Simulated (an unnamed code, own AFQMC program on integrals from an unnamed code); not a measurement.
# The oxygen atom (triplet): quantum Monte Carlo beside coupled cluster, def2-SVP

How near does AFQMC come to the top of the ladder for the oxygen atom (triplet)?

The runs use the unnamed code, Gaussian basis, and an in-house AFQMC program on its integrals; all values are calculated; def2-SVP, frozen cores.

The runs, in order: Full CI; PBE (unrestricted); r2SCAN (unrestricted); PBE0 (unrestricted); B3LYP (unrestricted); wB97M-V (unrestricted); B2PLYP (unrestricted); CCSD(T) on UHF; Full CI; Full CI (quintet); CCSDT(Q) on UHF; CCSDTQ on UHF; Phaseless AFQMC, CISD trial on UHF; Phaseless AFQMC, single-determinant trial on UHF; Free-projection AFQMC, CISD trial on UHF.

**1. The atom**

A free atom, in its lowest state of this spin that the program finds.

1 atom, charge 0, spin multiplicity 3.

**2. Full CI**

in.yaml

```yaml
crystal:
  periodic: [false, false, false]
  atoms:
    - {symbol: O, position_ang: [0.000000, 0.000000, 0.000000]}
basis:
  gaussian: {orbitals: def2-SVP}
magnetization: {spin_polarized: false, initial_magnetization: 2}
correlation: {method: fci, electrons: outside_noble_gas}
```

Run with:

```sh
$ dft run in.yaml --threads 1 --pin off --events-out ev --progress --plain --max-ram 24576MiB --backend cuda --devices 0, --max-vram 18GiB
```

The program printed:

```text
Functional definition: HF
  name "HF"
  cite "Fock, Z. Phys. 61, 126 (1930) doi:10.1007/BF01340294"
  parent pbe
  exchange = exact_x
  correlation = 0
92 factors; integrals over basis functions are off by at most 7.9e-8 eV
mean field evaluation 1: about -2032.7903 eV, gradient 8.7e0 eV
mean field evaluation 2: about -2032.7903 eV, gradient 8.7e0 eV
mean field evaluation 4: about -2033.0994 eV, gradient 6.2e-1 eV
mean field evaluation 8: about -2033.1006 eV, gradient 4.6e-5 eV
mean field evaluation 16: about -2033.1006 eV, gradient 1.8e-6 eV
mean field -2033.10060018 eV, -74.7150689714 hartree, gradient 9.0e-7 eV, S^2 2.000000; 3 other end points of the search recorded, 0 dependent functions left out
mean field evaluation 32: about -2033.2178 eV, gradient 2.0e0 eV
1 core orbitals not correlated: weight in the atoms' cores, before any rotation towards them, 1.000 or more for the frozen orbitals, at most 0.000 for the correlated occupied ones
reference -2033.10060018 eV, -74.7150689714 hartree; 4, 2 occupied and 9, 11 virtual orbitals, 92 factors
state -2036.43461941 eV, -74.8375919182 hartree
Total energy: -2036.43461941 eV, -74.8375919182 hartree
```

It took 8.5 s on 1 × NVIDIA H100 80GB HBM3 with 1 thread of AMD EPYC 7R13 (Zen 3), shared host.

From the report: 10,212 determinants, symmetry B3g.

**3. PBE (unrestricted)**

in.yaml

```yaml
crystal:
  periodic: [false, false, false]
  atoms:
    - {symbol: O, position_ang: [0.000000, 0.000000, 0.000000]}
basis:
  gaussian: {orbitals: def2-SVP}
magnetization: {spin_polarized: true, initial_magnetization: 2}
hamiltonian: {xc: {name: PBE}}
output: {orbitals: {seedname: orbitals}}
```

Run with:

```sh
$ dft run in.yaml --threads 1 --pin off --events-out ev --progress --plain --max-ram 8192MiB --backend cpu
```

The program printed:

```text
Functional definition: PBE
  name "PBE"
  cite "Perdew, Burke & Ernzerhof, Phys. Rev. Lett. 77, 3865 (1996) doi:10.1103/PhysRevLett.77.3865"
  parent pbe
  parameter kappa = 0.804
  parameter beta = 0.06672455060314922
  exchange = pbe_x(kappa = kappa, mu = beta*pi^2/3)
  correlation = pbe_c(beta = beta)
123 factors; their error is unknown
mean field evaluation 1: about -2038.3377 eV, gradient 7.3e0 eV
mean field evaluation 2: about -2038.4008 eV, gradient 5.9e0 eV
mean field evaluation 4: about -2038.5363 eV, gradient 6.4e-3 eV
mean field evaluation 8: about -2038.5320 eV, gradient 6.6e-5 eV
mean field evaluation 16: about -2038.3361 eV, gradient 7.4e0 eV
mean field -2038.53201233 eV, -74.9146696865 hartree, gradient 6.6e-5 eV, S^2 2.001839; 2 other end points of the search recorded, 0 dependent functions left out
reference -2038.53201992 eV, -74.9146699653 hartree; 5, 3 occupied and 9, 11 virtual orbitals, 123 factors
Total energy: -2038.53201992 eV, -74.9146699653 hartree
```

Run time: 0.28 s. Hardware: 1 thread of AMD EPYC 7R13 (Zen 3), shared host.

From the report: ⟨S²⟩ of the determinant 2.002 (pure triplet: 2.00).

**4. r2SCAN (unrestricted)**

in.yaml, as its differences from that of step 3:

```diff
@@ -7,3 +7,2 @@
 magnetization: {spin_polarized: true, initial_magnetization: 2}
-hamiltonian: {xc: {name: PBE}}
-output: {orbitals: {seedname: orbitals}}
+hamiltonian: {xc: {name: r2SCAN}}
```

Same command.

The program printed:

```text
Functional definition: r2SCAN
  name "r2SCAN"
  cite "Furness, Kaplan, Ning, Perdew & Sun, J. Phys. Chem. Lett. 11, 8208 (2020) doi:10.1021/acs.jpclett.0c02405"
  cite "Furness, Kaplan, Ning, Perdew & Sun, J. Phys. Chem. Lett. 11, 9248 (2020) doi:10.1021/acs.jpclett.0c03077"
  parent r2scan
  parameter k0 = 0.174
  parameter k1 = 0.065
  parameter a1 = 4.9479
  exchange = r2scan_x(k0 = k0, k1 = k1, a1 = a1)
  correlation = r2scan_c
123 factors; their error is unknown
mean field evaluation 1: about -2039.7154 eV, gradient 6.6e0 eV
mean field evaluation 2: about -2039.8103 eV, gradient 3.8e0 eV
mean field evaluation 4: about -2039.8653 eV, gradient 1.4e-2 eV
mean field evaluation 8: about -2039.8632 eV, gradient 7.0e-4 eV
mean field -2039.86316285 eV, -74.9635885657 hartree, gradient 1.8e-5 eV, S^2 2.003328; 0 other end points of the search recorded, 0 dependent functions left out
reference -2039.86316444 eV, -74.9635886242 hartree; 5, 3 occupied and 9, 11 virtual orbitals, 123 factors
Total energy: -2039.86316444 eV, -74.9635886242 hartree
```

Wall time 0.61 s (1 thread of AMD EPYC 7R13 (Zen 3), shared host).

From the report: ⟨S²⟩ of the determinant 2.003 (pure triplet: 2.00).

**5. PBE0 (unrestricted)**

in.yaml, as its differences from that of step 4:

```diff
@@ -7,2 +7,3 @@
 magnetization: {spin_polarized: true, initial_magnetization: 2}
-hamiltonian: {xc: {name: r2SCAN}}
+hamiltonian: {xc: {name: PBE0}}
+output: {orbitals: {seedname: orbitals}}
```

Launched as before.

The program printed:

```text
Functional definition: PBE0
  name "PBE0"
  cite "Adamo & Barone, J. Chem. Phys. 110, 6158 (1999) doi:10.1063/1.478522"
  cite "Perdew, Burke & Ernzerhof, Phys. Rev. Lett. 77, 3865 (1996) doi:10.1103/PhysRevLett.77.3865"
  parent pbe
  parameter a = 0.25
  parameter kappa = 0.804
  parameter beta = 0.06672455060314922
  exchange = (1 - a)*pbe_x(kappa = kappa, mu = beta*pi^2/3) + a*exact_x
  correlation = pbe_c(beta = beta)
70 factors; integrals over basis functions are off by at most 2.0e-4 eV
mean field evaluation 1: about -2038.7119 eV, gradient 5.3e0 eV
mean field evaluation 2: about -2038.7897 eV, gradient 2.3e0 eV
mean field evaluation 4: about -2038.8102 eV, gradient 2.6e-2 eV
mean field evaluation 8: about -2038.8103 eV, gradient 1.8e-4 eV
mean field -2038.81031822 eV, -74.9248972393 hartree, gradient 1.4e-6 eV, S^2 2.002310; 0 other end points of the search recorded, 0 dependent functions left out
reference -2038.81032391 eV, -74.9248974485 hartree; 5, 3 occupied and 9, 11 virtual orbitals, 70 factors
Total energy: -2038.81032391 eV, -74.9248974485 hartree
```

Run time: 0.25 s. Hardware: 1 thread of AMD EPYC 7R13 (Zen 3), shared host.

From the report: ⟨S²⟩ of the determinant 2.002 (pure triplet: 2.00).

**6. B3LYP (unrestricted)**

in.yaml, as its differences from that of step 5:

```diff
@@ -7,3 +7,2 @@
 magnetization: {spin_polarized: true, initial_magnetization: 2}
-hamiltonian: {xc: {name: PBE0}}
-output: {orbitals: {seedname: orbitals}}
+hamiltonian: {xc: {name: B3LYP}}
```

The command is unchanged.

The program printed, cut to the lines that bear on the results:

```text
Functional definition: B3LYP
  name "B3LYP"
  cite "Stephens, Devlin, Chabalowski & Frisch, J. Phys. Chem. 98, 11623 (1994) doi:10.1021/j100096a001"
  cite "Becke, Phys. Rev. A 38, 3098 (1988) doi:10.1103/PhysRevA.38.3098"
  cite "Lee, Yang & Parr, Phys. Rev. B 37, 785 (1988) doi:10.1103/PhysRevB.37.785"
  cite "Vosko, Wilk & Nusair, Can. J. Phys. 58, 1200 (1980) doi:10.1139/p80-159"
[...]
70 factors; integrals over basis functions are off by at most 2.0e-4 eV
[...]
mean field -2040.87453995 eV, -75.0007559887 hartree, gradient 1.5e-6 eV, S^2 2.002256; 0 other end points of the search recorded, 0 dependent functions left out
reference -2040.87461248 eV, -75.0007586542 hartree; 5, 3 occupied and 9, 11 virtual orbitals, 70 factors
Total energy: -2040.87461248 eV, -75.0007586542 hartree
```

Wall time 0.34 s (1 thread of AMD EPYC 7R13 (Zen 3), shared host).

From the report: ⟨S²⟩ of the determinant 2.002 (pure triplet: 2.00).

**7. wB97M-V (unrestricted)**

in.yaml, as its differences from that of step 6:

```diff
@@ -7,2 +7,3 @@
 magnetization: {spin_polarized: true, initial_magnetization: 2}
-hamiltonian: {xc: {name: B3LYP}}
+hamiltonian: {xc: {name: wB97M-V}}
+output: {orbitals: {seedname: orbitals}}
```

Launched as before.

The program printed, cut to the lines that bear on the results:

```text
Functional definition: wB97M-V
  name "wB97M-V"
  cite "Mardirossian & Head-Gordon, J. Chem. Phys. 144, 214110 (2016) doi:10.1063/1.4952647"
  cite "Becke, J. Chem. Phys. 107, 8554 (1997) doi:10.1063/1.475007"
  cite "Vydrov & Van Voorhis, J. Chem. Phys. 133, 244103 (2010) doi:10.1063/1.3521275"
  # Of w^i u^j: cxij and so on, Table III.
[...]
  gx(w, u) = 1 - cx + cx01*u + cx10*w
  gss(w, u) = css00 + css04*u^4 + css10*w + css20*w^2 + css43*w^4*u^3
  gos(w, u) = cos00 + cos10*w + (cos20 + cos21*u)*w^2 + (cos60 + cos61*u)*w^6
[...]
      + integral(e_c_pw_mod_opposite_spin*gos(b97_w_opposite, b97_u_opposite)) + vv10(b, c)
70 factors; integrals over basis functions are off by at most 2.0e-4 eV
22 factors; integrals over basis functions are off by at most 1.7e-4 eV
[...]
mean field -2040.31516305 eV, -74.9801992670 hartree, gradient 4.2e-5 eV, S^2 2.002695; 0 other end points of the search recorded, 0 dependent functions left out
reference -2040.31517013 eV, -74.9801995270 hartree; 5, 3 occupied and 9, 11 virtual orbitals, 70 factors
Total energy: -2040.31517013 eV, -74.9801995270 hartree
```

Run time: 0.49 s. Hardware: 1 thread of AMD EPYC 7R13 (Zen 3), shared host.

From the report: ⟨S²⟩ of the determinant 2.003 (pure triplet: 2.00).

**8. B2PLYP (unrestricted)**

in.yaml

```yaml
crystal:
  periodic: [false, false, false]
  atoms:
    - {symbol: O, position_ang: [0.000000, 0.000000, 0.000000]}
basis:
  gaussian: {orbitals: def2-SVP}
magnetization: {spin_polarized: true, initial_magnetization: 2}
hamiltonian: {xc: {name: B2PLYP}}
correlation: {electrons: outside_noble_gas}
```

The command is unchanged.

The program printed, cut to the lines that bear on the results:

```text
Functional definition: B2PLYP
  name "B2PLYP"
  cite "Grimme, J. Chem. Phys. 124, 034108 (2006) doi:10.1063/1.2148954"
  cite "Becke, Phys. Rev. A 38, 3098 (1988) doi:10.1103/PhysRevA.38.3098"
  cite "Lee, Yang & Parr, Phys. Rev. B 37, 785 (1988) doi:10.1103/PhysRevB.37.785"
[...]
70 factors; integrals over basis functions are off by at most 2.0e-4 eV
[...]
mean field -2038.47245234 eV, -74.9124808971 hartree, gradient 1.8e-6 eV, S^2 2.003208; 0 other end points of the search recorded, 0 dependent functions left out
1 core orbitals not correlated: weight in the atoms' cores, before any rotation towards them, 1.000 or more for the frozen orbitals, at most 0.000 for the correlated occupied ones
reference -2038.47249871 eV, -74.9124826012 hartree; 4, 2 occupied and 9, 11 virtual orbitals, 70 factors
second order -3.21772534 eV of doubles, -0.00000000 eV of singles
Total energy: -2039.34128455 eV, -74.9444098920 hartree
```

Run time: 0.21 s. Hardware: 1 thread of AMD EPYC 7R13 (Zen 3), shared host.

From the report: ⟨S²⟩ of the determinant 2.003 (pure triplet: 2.00).

**9. CCSD(T) on UHF**

in.yaml

```yaml
crystal:
  periodic: [false, false, false]
  atoms:
    - {symbol: O, position_ang: [0.000000, 0.000000, 0.000000]}
basis:
  gaussian: {orbitals: def2-SVP}
magnetization: {spin_polarized: true, initial_magnetization: 2}
correlation: {method: ccsd_t, electrons: outside_noble_gas, hamiltonian_folder: ham}
```

Run with:

```sh
$ dft run in.yaml --threads 1 --pin off --events-out ev --progress --plain --max-ram 24576MiB --backend cuda --devices 0, --max-vram 18GiB
```

The program printed, cut to the lines that bear on the results:

```text
Functional definition: HF
  name "HF"
  cite "Fock, Z. Phys. 61, 126 (1930) doi:10.1007/BF01340294"
  parent pbe
[...]
70 factors; integrals over basis functions are off by at most 2.0e-4 eV
[...]
mean field -2033.23752650 eV, -74.7201009209 hartree, gradient 1.5e-6 eV, S^2 2.005296; 4 other end points of the search recorded, 0 dependent functions left out
1 core orbitals not correlated: weight in the atoms' cores, before any rotation towards them, 1.000 or more for the frozen orbitals, at most 0.000 for the correlated occupied ones
reference -2033.23752650 eV, -74.7201009209 hartree; 4, 2 occupied and 9, 11 virtual orbitals, 70 factors
second order -2.75654393 eV of doubles, -0.00000000 eV of singles
cycle   1  -3.08937253 eV  change   -3.3e-1 eV  update   2.4e-2
[...]
cycle   7  -3.17112063 eV  change    4.4e-6 eV  update   2.4e-6
perturbative correction -0.02263465 eV, -0.0008318080 hartree
Total energy: -2036.43128178 eV, -74.8374692627 hartree
```

Wall time 5 s (1 × NVIDIA H100 80GB HBM3 with 1 thread of AMD EPYC 7R13 (Zen 3), shared host).

From the report: ⟨S²⟩ of the determinant 2.005 (pure triplet: 2.00); correlation -3.1938 eV; T1 0.003; largest double amplitude 0.05.

This run also writes the integrals to the folder ham.

**10. Full CI**

in.yaml

```yaml
hamiltonian:
  integrals:
    folder: ../ham
correlation: {method: fci}
```

Same command.

The program printed:

```text
Functional definition: HF
  name "HF"
  cite "Fock, Z. Phys. 61, 126 (1930) doi:10.1007/BF01340294"
  parent pbe
  exchange = exact_x
  correlation = 0
reference -2033.23752650 eV, -74.7201009209 hartree; 4, 2 occupied and 9, 11 virtual orbitals, 70 factors
state -2036.43667343 eV, -74.8376674021 hartree
Total energy: -2036.43667343 eV, -74.8376674021 hartree
```

Run time: 4.4 s. Hardware: 1 × NVIDIA H100 80GB HBM3 with 1 thread of AMD EPYC 7R13 (Zen 3), shared host.

From the report: 6,993 determinants.

**11. Full CI (quintet)**

in.yaml

```yaml
crystal:
  periodic: [false, false, false]
  atoms:
    - {symbol: O, position_ang: [0.000000, 0.000000, 0.000000]}
basis:
  gaussian: {orbitals: def2-SVP}
magnetization: {spin_polarized: false, initial_magnetization: 4}
correlation: {method: fci, electrons: outside_noble_gas}
```

Same command.

The program printed:

```text
Functional definition: HF
  name "HF"
  cite "Fock, Z. Phys. 61, 126 (1930) doi:10.1007/BF01340294"
  parent pbe
  exchange = exact_x
  correlation = 0
92 factors; integrals over basis functions are off by at most 7.9e-8 eV
mean field evaluation 1: about -2007.6153 eV, gradient 1.5e1 eV
mean field evaluation 2: about -2007.6540 eV, gradient 1.5e1 eV
mean field evaluation 4: about -2008.9726 eV, gradient 1.0e0 eV
mean field evaluation 8: about -2008.9799 eV, gradient 2.5e-5 eV
mean field evaluation 16: about -2008.9750 eV, gradient 2.7e-1 eV
mean field -2008.97993734 eV, -73.8286509617 hartree, gradient 2.2e-7 eV, S^2 6.000000; 2 other end points of the search recorded, 0 dependent functions left out
mean field evaluation 32: about -2008.7733 eV, gradient 1.7e0 eV
1 core orbitals not correlated: weight in the atoms' cores, before any rotation towards them, 1.000 or more for the frozen orbitals, at most 0.000 for the correlated occupied ones
reference -2008.97993734 eV, -73.8286509617 hartree; 5, 1 occupied and 8, 12 virtual orbitals, 92 factors
state -2012.25456536 eV, -73.9489913217 hartree
Total energy: -2012.25456536 eV, -73.9489913217 hartree
```

It took 3.8 s on 1 × NVIDIA H100 80GB HBM3 with 1 thread of AMD EPYC 7R13 (Zen 3), shared host.

From the report: 2,112 determinants, symmetry Au.

**12. CCSDT(Q) on UHF**

in.yaml

```yaml
crystal:
  periodic: [false, false, false]
  atoms:
    - {symbol: O, position_ang: [0.000000, 0.000000, 0.000000]}
basis:
  gaussian: {orbitals: def2-SVP}
magnetization: {spin_polarized: true, initial_magnetization: 2}
correlation: {method: ccsdt_q, electrons: outside_noble_gas}
```

Same command.

The program printed, cut to the lines that bear on the results:

```text
Functional definition: HF
  name "HF"
  cite "Fock, Z. Phys. 61, 126 (1930) doi:10.1007/BF01340294"
  parent pbe
[...]
92 factors; integrals over basis functions are off by at most 7.9e-8 eV
[...]
mean field -2033.23752656 eV, -74.7201009232 hartree, gradient 1.5e-6 eV, S^2 2.005296; 4 other end points of the search recorded, 0 dependent functions left out
1 core orbitals not correlated: weight in the atoms' cores, before any rotation towards them, 1.000 or more for the frozen orbitals, at most 0.000 for the correlated occupied ones
reference -2033.23752656 eV, -74.7201009232 hartree; 4, 2 occupied and 9, 11 virtual orbitals, 92 factors
second order -2.75656522 eV of doubles, -0.00000000 eV of singles
cycle   1  -3.08939327 eV  change   -3.3e-1 eV  update   2.5e-2
[...]
cycle   9  -3.19719507 eV  change   -5.0e-7 eV  update   2.4e-7
perturbative correction -0.00164597 eV, -0.0000604884 hartree
Total energy: -2036.43636761 eV, -74.8376561634 hartree
```

Wall time 4.1 s (1 × NVIDIA H100 80GB HBM3 with 1 thread of AMD EPYC 7R13 (Zen 3), shared host).

From the report: ⟨S²⟩ of the determinant 2.005 (pure triplet: 2.00); correlation -3.1988 eV; T1 0.003; largest double amplitude 0.05.

**13. CCSDTQ on UHF**

in.yaml, as its differences from that of step 12:

```diff
@@ -7,2 +7,2 @@
 magnetization: {spin_polarized: true, initial_magnetization: 2}
-correlation: {method: ccsdt_q, electrons: outside_noble_gas}
+correlation: {method: ccsdtq, electrons: outside_noble_gas}
```

The command is unchanged.

The program printed, cut to the lines that bear on the results:

```text
Functional definition: HF
  name "HF"
  cite "Fock, Z. Phys. 61, 126 (1930) doi:10.1007/BF01340294"
  parent pbe
[...]
92 factors; integrals over basis functions are off by at most 7.9e-8 eV
[...]
mean field -2033.23752656 eV, -74.7201009232 hartree, gradient 1.5e-6 eV, S^2 2.005296; 4 other end points of the search recorded, 0 dependent functions left out
1 core orbitals not correlated: weight in the atoms' cores, before any rotation towards them, 1.000 or more for the frozen orbitals, at most 0.000 for the correlated occupied ones
reference -2033.23752656 eV, -74.7201009232 hartree; 4, 2 occupied and 9, 11 virtual orbitals, 92 factors
second order -2.75656522 eV of doubles, -0.00000000 eV of singles
cycle   1  -3.08939327 eV  change   -3.3e-1 eV  update   2.6e-2
[...]
cycle   9  -3.19908327 eV  change   -2.3e-7 eV  update   2.7e-7
Total energy: -2036.43660983 eV, -74.8376650651 hartree
```

It took 8 s on 1 × NVIDIA H100 80GB HBM3 with 1 thread of AMD EPYC 7R13 (Zen 3), shared host.

From the report: ⟨S²⟩ of the determinant 2.005 (pure triplet: 2.00); correlation -3.1991 eV; T1 0.003; largest double amplitude 0.05.

[end of part 1 of 2]
